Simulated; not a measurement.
**RbCo3Ge2: from a guess to a relaxed structure**

Aim: relax a trial structure of RbCo3Ge2 and see where it ends.

Program: an electronic-structure code. Level of theory: DFT PBE, scalar-relativistic, plane waves, PAW. These are calculated values, not measurements.

1 further run of the same task is left out (it didn't finish). Runs told in other sessions of the task aren't counted.

### 1 The system as given

It takes space group P6/mmm (No. 191, hexagonal). Conventional cell: a = 5.996 Å, b = 5.996 Å, c = 3.339 Å, α = 90.00°, β = 90.00°, γ = 120.00°. Rb (site symmetry 6/mmm) has 2 Rb at 3.34 Å and 12 Co at 3.43 Å and 6 Ge at 3.46 Å in its first shell of neighbours. Co (site symmetry mmm) has 4 Ge at 2.40 Å in its first shell of neighbours. Ge (site symmetry -6m2) is surrounded by 6 Co at 2.40 Å.

Coordinates:

```cif
data_structure
_symmetry_space_group_name_H-M 'P 1'
_symmetry_Int_Tables_number 1
_cell_length_a 5.9963
_cell_length_b 5.9963
_cell_length_c 3.3387
_cell_angle_alpha 90.000
_cell_angle_beta 90.000
_cell_angle_gamma 120.000
_cell_volume 103.96
loop_
_atom_site_label
_atom_site_type_symbol
_atom_site_fract_x
_atom_site_fract_y
_atom_site_fract_z
_atom_site_occupancy
Rb1 Rb 0.00000 0.00000 0.00000 1
Co1 Co 0.50000 0.00000 0.50000 1
Co2 Co 0.50000 0.50000 0.50000 1
Co3 Co 0.00000 0.50000 0.50000 1
Ge1 Ge 0.33333 0.66667 0.00000 1
Ge2 Ge 0.66667 0.33333 0.00000 1
```

The cell is invented: species swapped into a database cell of CeB2Rh3 (P6/mmm, No. 191), with Rb on the Ce sites, Ge on the B sites and Co on the Rh sites. Its size is a rough estimate.

### 2 The guess as it stands, on a coarse mesh

The input, input.yaml:

```yaml
crystal:
  lattice:
    - [5.99632235, 0.0, 0.0]
    - [-2.99816118, 5.19296749, 0.0]
    - [0.0, 0.0, 3.3386987]
  atoms:
    - { symbol: Rb, position: [0.0, 0.0, 0.0] }
    - { symbol: Co, position: [0.5, 0.0, 0.5], spin: 3.0 }
    - { symbol: Co, position: [0.5, 0.5, 0.5], spin: 3.0 }
    - { symbol: Co, position: [0.0, 0.5, 0.5], spin: 3.0 }
    - { symbol: Ge, position: [0.33333333, 0.66666667, 0.0] }
    - { symbol: Ge, position: [0.66666667, 0.33333333, 0.0] }
basis:
  ecutwfc: 420
kpoints:
  mp_grid: { grid: [3, 3, 6] }
hamiltonian:
  xc: pbe
scf:
  occupations: { method: gaussian, width: 0.1 }
  lower_state_search: "off"
output:
  forces: true
  stress: true
  eigenvalues: true
  populations: true
magnetization:
  spin_polarized: true
```

Run with:

```console
$ dft run input.yaml --threads 1 --pin off --max-ram 2560MiB --backend cpu --events-out ev --progress --plain --runs-dir out
```

Log, cut to the lines that bear on the results:

```text
Warning: RAYON_NUM_THREADS=1 ignored (pool sized by the plan → 1); use --threads N
[...]
Pseudopotentials: kind: paw
Pseudopotential: Rb, paw, valence charge 9, recommended cutoff 420 eV (normal), Rb.paw
Pseudopotential: Co, paw, valence charge 17, recommended cutoff 420 eV (normal), Co.paw
Pseudopotential: Ge, paw, valence charge 14, recommended cutoff 420 eV (normal), Ge.paw
Functional definition: PBE
[...]
Crystal: 6 atoms, lattice volume = 103.963 Å³
Basis set: ecut = 420 eV, 2021 PW (Γ), exchange–correlation on 90×90×48 points (8 copies of the dense FFT grid, shifted against one another)
Bands: 59, of which v1, the nominal top of the filled ones, is band 44 counted from 1 (43 counted from 0)
Symmetry: 24 space group operations
Space group: P6/mmm (ITA 191), of the structure as read, at distance tolerance 4.7e-5 Å
Magnetic group: BNS 191.233 (UNI 1463), of the structure as read, at distance tolerance 4.7e-5 Å
k-points: 12 of 54
[...]
Starting moments: Σ|m| = 9 μB on 3 of 6 sites
[...]
SCF iter   1: F=—  HF=-27232.857314 eV  |F-HF|=—  |Δ(HF+E_count)|=         —  Δρ=1.00e-1 (↑9.63e-2 ↓1.00e-1)  dr2=1.24e0  dr2_m=8.85e0  M=4.063 μB ∫|m|=5.361 μB  β_m=0.30  ethr=1.42e-3  ⟨swp⟩=1.3  Hψ=7029  notcnv=0
[...]
spin=Collinear: Kerker preconditioning applied to the charge; magnetization (m = ρ↑ − ρ↓) channel mixes plain (no charge-response kernel on spin).
[...]
SCF converged after 15 iterations
Magnetization: 2.6714 μB (45.3357 up, 42.6643 down)
Absolute magnetization: 3.2848 μB (∫|ρ↑−ρ↓|, with the PAW one-centre terms)
Spin contamination: 0.0933 ħ² per cell (⟨S²⟩ above its minimum at these occupations)
Per-site moments (μB) at R_I (Å): [(-0.02843056059534095, 1.3772132137500002), (0.9756533524136601, 0.991978944450256), (0.9756533524136602, 0.9919789444502558), (0.9756533524136602, 0.9919789444502558), (-0.028503066456454607, 0.9919789444502558), (-0.028503066456454732, 0.991978944450256)]
Free energy (F): -27234.289164 eV
[...]
E sigma→0 (E₀):  -27234.263429 eV
Entropy (-TS):   -0.051472 eV (-8.579 meV/atom)
Fermi energy:    11.617759 eV
[...]
--- Forces (eV/Å), atoms counted from 1 ---
  atom   1  Rb    -0.00000000     0.00000000     0.00000000
  atom   2  Co     0.00000000     0.00000000     0.00000000
  atom   3  Co     0.00000000     0.00000000     0.00000000
  atom   4  Co     0.00000000     0.00000000     0.00000000
  atom   5  Ge     0.00000000     0.00000000     0.00000000
  atom   6  Ge    -0.00000000     0.00000000    -0.00000000
[...]
--- Stress (GPa, compression-positive) ---
       -0.250983      -0.000000       0.000000
       -0.000000      -0.250983      -0.000000
        0.000000      -0.000000      -2.607412
  P = ⅓ Tr σ = -1.0365 GPa (-10.365 kbar)
--- Band table (eV; the first three rows and the last of 24) ---
[...]
--- Löwdin populations: 6 sites ---
  site symbol       q [e]    m [muB]
     0     Rb      8.3159    -0.0283
     1     Co     16.6094     0.9743
     2     Co     16.6094     0.9743
     3     Co     16.6094     0.9743
     4     Ge     14.6277    -0.0561
     5     Ge     14.6277    -0.0561
  spilling = 0.006823 (of n_electrons = 88.000000)
```

It took 9.6 s on 1 thread of Intel Xeon 6975P-C (Granite Rapids), shared host; peak memory 0.52 GiB.

By site:

```csv
atom,moment in the atom's sphere (μB),Löwdin electrons
Rb1,-0.03,8.32
Co2,0.98,16.61
Co3,0.98,16.61
Co4,0.98,16.61
Ge5,-0.03,14.63
Ge6,-0.03,14.63
```

The Löwdin counts miss 0.60 of the 88 electrons, which the atomic orbitals do not span, so they are no charges.

From the probe: pressure -1.0 GPa, largest force 0.00 eV/Å, gap on this mesh none (metal). The coarse relaxation is skipped.

(Part 1 of 2 ends here.)
